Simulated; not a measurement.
# CeTe3 (Ama2): how the settings move a calculation

How sensitive is a calculation of CeTe3 (Ama2) to its settings? A reference run comes first, then two runs with altered input.

Method: reference: DFT PBE, scalar-relativistic, plane waves, PAW.

3 further runs of the same task are left out: 1 for a known fault of the program, 1 that didn't finish, 1 set aside as unsound or not needed. Runs told in other sessions of the task aren't counted.

**Experimental background.**

Q: What was measured?
A: The single-particle excitation energy of the charge-density-wave (CDW) state was obtained from infrared reflectivity at room temperature. The sample was a small piece of a melt-grown single crystal, on $\mathrm{NaCl}$ in a diamond anvil cell [1].

Q: How does this energy change with pressure?
A: It falls from $5933\ \mathrm{cm^{-1}}$ at $0.7$ GPa to $4933$ at $1.3$, $4605$ at $2.0$, $4144$ at $3.2$, $3682$ at $4.0$, $2811$ at $5.6$ and $2121\ \mathrm{cm^{-1}}$ at $7.6$ GPa [1]. This is a drop from about $0.74$ to $0.26$ eV.

Q: Is it a band gap?
A: No. It is a peak energy, averaged by strength over three fitted Lorentz oscillators, and part of the Fermi surface stays ungapped. Under pressure, spectral weight moves from this excitation into the Drude term [1]. The matching calculated quantity is the interband peak in the optical conductivity of the CDW-modulated structure, as the undistorted cell has no CDW gap.

Q: Does the structure survive compression?
A: Perhaps not throughout. The room-temperature resistance of a single crystal drops abruptly near $45$ kbar ($4.5$ GPa) on compression, which is taken to suggest a structural transition [2]. The optical values at $5.6$ and $7.6$ GPa lie above this pressure and may therefore belong to another phase. These two energies also fall below the measured spectral range, so they rest on extrapolation and the fit and are less certain than the others.

Sources

[1] "Pressure dependence of the single particle excitation in the charge-density-wave CeTe$_3$ system" (2008, arXiv:0811.0342)
[2] "High-pressure, transport, and thermodynamic properties of CeTe3" (2008, arXiv:0811.0792)

The runs below aren't set against these values.

### Step 1. The starting structure

Symmetry: Ama2, No. 40, orthorhombic system. The conventional cell has a = 4.385 Å, b = 25.973 Å, c = 4.373 Å, α = 90.00°, β = 90.00°, γ = 90.00°. Around Ce (site symmetry m) lie 9 Te at 3.22 to 3.38 Å. Te (site symmetry m) has 4 Te at 3.09 to 3.10 Å and 2 Ce at 3.38 Å in its first shell of neighbours. Around Te (site symmetry m) lie 4 Te at 3.09 to 3.10 Å and 2 Ce at 3.37 to 3.38 Å. Te (site symmetry m) has 5 Ce at 3.22 to 3.30 Å in its first shell of neighbours.

Structure file:

```
CELL_PARAMETERS angstrom
4.38490 0.00000 0.00000
0.00000 12.98650 2.18660
0.00000 -12.98650 2.18660
ATOMIC_POSITIONS crystal
Ce 0.75000 0.08891 0.75109
Ce 0.25000 0.75109 0.08891
Te 0.25000 0.99311 0.85369
Te 0.75000 0.85369 0.99311
Te 0.25000 0.35218 0.49222
Te 0.75000 0.49222 0.35218
Te 0.75000 0.21373 0.62207
Te 0.25000 0.62207 0.21373
```

### Step 2. The reference run

Contents of input.yaml:

```yaml
crystal:
  lattice:
    - [4.3848999752, 0.0, 0.0]
    - [0.0, 12.9864999263, 2.1865999876]
    - [0.0, -12.9864999263, 2.1865999876]
  atoms:
    - { symbol: Ce, position: [0.75, 0.08891, 0.75109] }
    - { symbol: Ce, position: [0.25, 0.75109, 0.08891] }
    - { symbol: Te, position: [0.25, 0.99311, 0.85369] }
    - { symbol: Te, position: [0.75, 0.85369, 0.99311] }
    - { symbol: Te, position: [0.25, 0.35218, 0.49222] }
    - { symbol: Te, position: [0.75, 0.49222, 0.35218] }
    - { symbol: Te, position: [0.75, 0.21373, 0.62207] }
    - { symbol: Te, position: [0.25, 0.62207, 0.21373] }
basis:
  ecutwfc: 420
  ecutrho_ratio: 4
kpoints:
  mp_grid: { grid: [6, 6, 6] }
hamiltonian:
  xc: pbe
scf:
  occupations: { method: gaussian, width: 0.05 }
output:
  forces: true
  stress: true
  eigenvalues: true
relax:
  f_tol: 0.015
  max_steps: 40
  cell: { stress_tol: 0.15, fix: [volume] }
```

The run is started by

```
dft run input.yaml --threads 8 --pin off --max-ram 12288MiB --backend cpu --events-out ev --progress --plain --runs-dir out
```

From the output:

```text
[...]
Basis set: ecut = 420 eV, 4907 PW (Γ), FFT grids on a1, a2+a3, a3, exchange–correlation on 60×60×180 points (8 copies of the dense FFT grid, shifted against one another)
[...]
k-points: 52 of 216 (time reversal used)
[...]
SCF iter   1: F=—  HF=-55038.585390 eV  |F-HF|=—  |Δ(HF+E_count)|=         —  Δρ=7.28e-3  dr2=1.32e-1  ethr=1.77e-3  ⟨swp⟩=6.2  Hψ=15857  notcnv=0  defer=8
preconditioner: auto → Kerker (q_TF=auto, 2.416 Å⁻¹)  [metal: Δε(μ)=0.033 eV  Ē_g=5.765 eV  σ=0.050 eV  W_gap=0.34  n_scr=66 (ndim 8)  ℏωp=15.6 eV  f_vac=0.001  D(μ)=21.24/eV (n_scr^D=254)]
SCF iter   2: F=—  HF=-55038.590905 eV  |F-HF|=—  |Δ(HF+E_count)|=   5.52e-3  Δρ=4.04e-3  dr2=3.66e-2  ethr=1.10e-4  ⟨swp⟩=2.0  Hψ=5293  notcnv=0  defer=182
[...]
relax step   1: F+E_penalty+E_count = -55038.59733105 eV  Δ(F+E_penalty+E_count) = +0.000e0 eV  max|allowed force component| = 5.195e-1 eV/Å  Δτ_max = 0.0000 Å  P = +0.175 GPa  Ω = 249.030 Å³  fix = [volume]  reactions: volume +0.175 GPa  (13 SCF iters, dr2 th
Basis set: ecut = 420 eV, 4911 PW (Γ), FFT grids on a1, a2+a3, a3, exchange–correlation on 60×60×180 points (8 copies of the dense FFT grid, shifted against one another)
[...]
relax step   2: F+E_penalty+E_count = -55038.65633897 eV  Δ(F+E_penalty+E_count) = -5.901e-2 eV  max|allowed force component| = 4.528e-1 eV/Å  Δτ_max = 0.1943 Å  P = +1.735 GPa  Ω = 249.030 Å³  fix = [volume]  reactions: volume +1.735 GPa  (9 SCF iters, dr2 th
[...]
relax step   3: F+E_penalty+E_count = -55038.71009771 eV  Δ(F+E_penalty+E_count) = -5.376e-2 eV  max|allowed force component| = 3.674e-2 eV/Å  Δτ_max = 0.0845 Å  P = +0.837 GPa  Ω = 249.030 Å³  energy of the carried Pulay correction = +1.097e-17 eV  fix = [vol
[...]
relax step   4: F+E_penalty+E_count = -55038.71045883 eV  Δ(F+E_penalty+E_count) = -3.611e-4 eV  max|allowed force component| = 3.552e-3 eV/Å  Δτ_max = 0.0049 Å  P = +0.881 GPa  Ω = 249.030 Å³  energy of the carried Pulay correction = -1.646e-17 eV  fix = [vol
[...]
SCF iter   7: F=—  HF=-55038.710494 eV  |F-HF|=—  |Δ(HF+E_count)|=  7.57e-10  Δρ=7.76e-7  dr2=1.96e-9  ethr=3.32e-12  ⟨swp⟩=1.9  Hψ=4519  notcnv=0
SCF iter   8: F=-55038.710494 eV  HF=-55038.710494 eV  |F-HF|=4.37e-11  |Δ(HF+E_count)|=  7.57e-10  Δρ=2.40e-7  dr2=4.09e-10  ethr=1.00e-12  ⟨swp⟩=2.8  Hψ=14481  notcnv=0
[...]
relax step   5: F+E_penalty+E_count = -55038.71049371 eV  Δ(F+E_penalty+E_count) = -3.488e-5 eV  max|allowed force component| = 3.533e-3 eV/Å  Δτ_max = 0.0000 Å  P = +0.881 GPa  Ω = 249.030 Å³  fix = [volume]  reactions: volume +0.881 GPa  stress off target by
[...]
SCF converged after 8 iterations
Free energy (F): -55038.710494 eV
[...]
E sigma→0 (E₀):  -55038.698789 eV
[...]
Fermi energy:    10.869146 eV
[...]
  P = ⅓ Tr σ = 0.8809 GPa (8.809 kbar)
[...]
--- Relaxed structure (4 steps of the walk, 4 accepted, 1 SCFs on fresh bases) ---
[...]
```

Wall time 83 s (8 threads of Arm Neoverse V2, shared host); peak memory 1.5 GiB.

### Step 3. Changed: lower_state_search standard

Contents of input.yaml:

```yaml
crystal:
  lattice:
    - [4.400851403449, 0.0, 0.0]
    - [0.0, 12.86162930855, 2.199826637877]
    - [0.0, -12.86162930855, 2.199826637877]
  atoms:
    - { symbol: Ce, position: [0.75, 0.08929961195161, 0.7522877914531] }
    - { symbol: Ce, position: [0.25, 0.7522877914531, 0.08929961195161] }
    - { symbol: Te, position: [0.25, 0.9950586697427, 0.8468295388365] }
    - { symbol: Te, position: [0.75, 0.8468295388365, 0.9950586697427] }
    - { symbol: Te, position: [0.25, 0.34669209309, 0.495249586212] }
    - { symbol: Te, position: [0.75, 0.495249586212, 0.34669209309] }
    - { symbol: Te, position: [0.75, 0.2164645678866, 0.6251181408275] }
    - { symbol: Te, position: [0.25, 0.6251181408275, 0.2164645678866] }
basis:
  ecutwfc: 420
  ecutrho_ratio: 4
kpoints:
  mp_grid: { grid: [6, 6, 6] }
hamiltonian:
  xc: pbe
scf:
  occupations: { method: gaussian, width: 0.05 }
  lower_state_search: standard
output:
  forces: true
  stress: true
  write_density: true
  write_potential: true
  elf: true
  volumetric_format: npy
```

The run is started by

```
dft run input.yaml --threads 8 --pin off --max-ram 12288MiB --backend cpu --events-out ev --progress --plain --runs-dir out
```

The program printed (excerpt; [...] marks lines left out):

```text
Warning: RAYON_NUM_THREADS=8 ignored (pool sized by the plan → 8); use --threads N
[...]
band count auto-derived: 79 (N_el = 120.0; filled up to band 60; 72 by the electrons, moments and atoms)
[...]
Pseudopotentials: kind: paw
Pseudopotential: Ce, paw, valence charge 12, recommended cutoff 420 eV (normal), Ce.paw
Pseudopotential: Te, paw, valence charge 16, recommended cutoff 420 eV (normal), Te.paw
Functional definition: PBE
[...]
Crystal: 8 atoms, lattice volume = 249.030 Å³
Basis set: ecut = 420 eV, 4911 PW (Γ), FFT grids on a1, a2, a2+a3, exchange–correlation on 60×180×60 points (8 copies of the dense FFT grid, shifted against one another)
Bands: 79, of which v1, the nominal top of the filled ones, is band 60 counted from 1 (59 counted from 0)
Symmetry: 4 space group operations
Space group: Ama2 (ITA 40), of the structure as read, at distance tolerance 6.3e-5 Å
k-points: 52 of 216 (time reversal used)
[...]
SCF iter   1: F=—  HF=-55038.689638 eV  |F-HF|=—  |Δ(HF+E_count)|=         —  Δρ=6.40e-3  dr2=7.07e-2  ethr=1.77e-3  ⟨swp⟩=6.1  Hψ=15834  notcnv=0  defer=6
[...]
SCF iter  11: F=-55038.710494 eV  HF=-55038.710494 eV  |F-HF|=1.38e-9  |Δ(HF+E_count)|=   2.22e-8  Δρ=2.12e-6  dr2=1.51e-8  ethr=8.33e-11  ⟨swp⟩=14.5  Hψ=29202  notcnv=0
[...]
SCF converged after 11 iterations
Free energy (F): -55038.710494 eV
[...]
E sigma→0 (E₀):  -55038.698789 eV
Entropy (-TS):   -0.023410 eV (-2.926 meV/atom)
Fermi energy:    10.869152 eV
[...]
--- Forces (eV/Å), atoms counted from 1 ---
  atom   1  Ce    -0.00000000    -0.00156424     0.00122442
  atom   2  Ce     0.00000000     0.00156424     0.00122442
  atom   3  Te    -0.00000000     0.00144793     0.00020603
  atom   4  Te     0.00000000    -0.00144793     0.00020603
  atom   5  Te     0.00000000    -0.00143166    -0.00164955
  atom   6  Te    -0.00000000     0.00143166    -0.00164955
  atom   7  Te     0.00000000    -0.00352749     0.00021920
  atom   8  Te    -0.00000000     0.00352749     0.00021920
[...]
--- Stress (GPa, compression-positive) ---
        0.885255      -0.000000       0.000000
       -0.000000       0.869418       0.000000
        0.000000       0.000000       0.887783
  P = ⅓ Tr σ = 0.8808 GPa (8.808 kbar)
--- Band table (eV; the first three rows and the last of 52) ---
[...]
```

It took 20 s on 8 threads of Arm Neoverse V2, shared host; peak memory 1.4 GiB.

The changed input (search for lower states) leaves the energy the same to the digits printed.

(Part 1 of 2 ends here.)
